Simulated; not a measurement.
A first try at a scan of the Hubbard U of TlCuO₂, space group R-3m, using the program's Python interface.

`tlcuo2.py`:
```python
import dft as az
import numpy as np
import pandas as pd
from pymatgen.core import Lattice, Structure
from pymatgen.io.ase import AseAtomsAdaptor


def count_gap(report):
    # lowest empty less highest filled band, counting bands; zero where they overlap
    return max(report.get("gap_by_band_count_ev") or 0.0, 0.0)

pmg_structure = Structure(
    Lattice([(1.768331, 1.020946, 5.908907), (-1.768331, 1.020946, 5.908907), (0.0, -2.041893, 5.908907)]),
    ["Tl", "Cu", "O", "O"],
    [
        (0.0, 0.0, 0.0),
        (0.5, 0.5, 0.5),
        (0.397036, 0.397036, 0.397036),
        (0.602964, 0.602964, 0.602964),
    ],
)
system = az.Crystal.from_ase(AseAtomsAdaptor.get_atoms(pmg_structure))

model = (
    system.calculation()
    .functional(az.Functional.LDA)
    .basis(530)
    .accuracy("low")
    .kpoints(8, 8, 8)
    .occupations(az.OccupationsMethod.FIXED)
    .scf(tolerance=1e-05, extra_bands=12, lower_state_search="light")
    .band_table()
)
rows = []
for u in [0.0, 1.5, 3.0, 4.5, 6.0]:
    data = model.hubbard("Cu", "d", u_eff=u).run(threads=1).report
    shell = data["hubbard"]["n_scf"]
    rows.append((u, count_gap(data), sum(shell) / len(shell), data["n_iterations"]))
print(pd.DataFrame(rows, columns=["U_eff eV", "gap by band count eV", "Cu d occupation (projector)", "iterations"]).round(4).to_string(index=False))
print("eigenvalues of the first occupation matrix at the last U, by spin:")
for channel in data["hubbard"]["n_eig"][0]:
    print("  ", " ".join(f"{n:.3f}" for n in channel))
```

```console
$ python tlcuo2.py
RunWarning: iter 1: σ=0 fill of 22 bands saw a band overlap (occupied 7.5707 eV > unoccupied 7.3291 eV) — on an unconverged iterate often a transient of an unconverged empty band; one that stands at [...]
RunWarning: a fill by count may have filled part of one level: at k-index 21 the highest filled band, 7.225488 eV, and the lowest empty band, 7.225488 eV, stand 1.066e-14 eV apart, within the solve's [...]
RunWarning: the bands overlap at the fill by count (22 filled at each k-point of a channel): the highest filled level, 7.318687 eV at k-index 20, stands 0.1958 eV over the lowest empty one, 7.122933 [...]
 U_eff eV  gap by band count eV  Cu d occupation (projector)  iterations
      0.0                   0.0                       9.5926           8
      1.5                   0.0                       9.6447           9
      3.0                   0.0                       9.6887           8
      4.5                   0.0                       9.7247           8
      6.0                   0.0                       9.7563           8
eigenvalues of the first occupation matrix at the last U, by spin:
   0.902 0.990 0.990 0.998 0.998
```
(Warnings from the package without file and line, shortened, repeats left out.)

The script ran to its end, but the result can't be trusted. Why?

The fault: fixed occupations, though the bands overlap at this level of theory. The change:

```diff
--- before
+++ after
@@ -29,3 +29,3 @@
     .kpoints(8, 8, 8)
-    .occupations(az.OccupationsMethod.FIXED)
+    .occupations("fermi_dirac", width=0.1)
     .scf(tolerance=1e-05, extra_bands=12, lower_state_search="light")
```

After the fix:

```console
$ python tlcuo2.py
 U_eff eV  gap by band count eV  Cu d occupation (projector)  iterations
      0.0                   0.0                       9.5875           8
      1.5                   0.0                       9.6339           8
      3.0                   0.0                       9.6766           8
      4.5                   0.0                       9.7150           9
      6.0                   0.0                       9.7503           9
eigenvalues of the first occupation matrix at the last U, by spin:
   0.900 0.990 0.990 0.998 0.998
```

Caveats:
- Spin is left out of this run.
- U, its shell and the double counting are chosen to explore, and aren't derived for this compound.
- For a metal this k-point mesh is coarse: on a finer one energies can move by several to tens of meV an atom and pressures by half a GPa or more, differences at one mesh by less.
- A gap by band count of zero or less means overlapping bands, a metal.
- A Hubbard U without spin forces both spins into the same orbitals, which can open a gap or pick a state that a spin-polarised run wouldn't.
- The structure comes from a database of computed cells and needn't be a stable or known phase.
- Levels are Kohn-Sham eigenvalues on this mesh, without spin-orbit coupling.
- Shell occupations and the effect of U depend on the projectors; a run with no .spin step is spin-unpolarised, and each U may end in a state that isn't the lowest.
- Hardware and time: 26 s on 1 thread of Intel(R) Xeon(R) 6975P-C (Granite Rapids), on a shared host, peak memory 0.72 GiB.
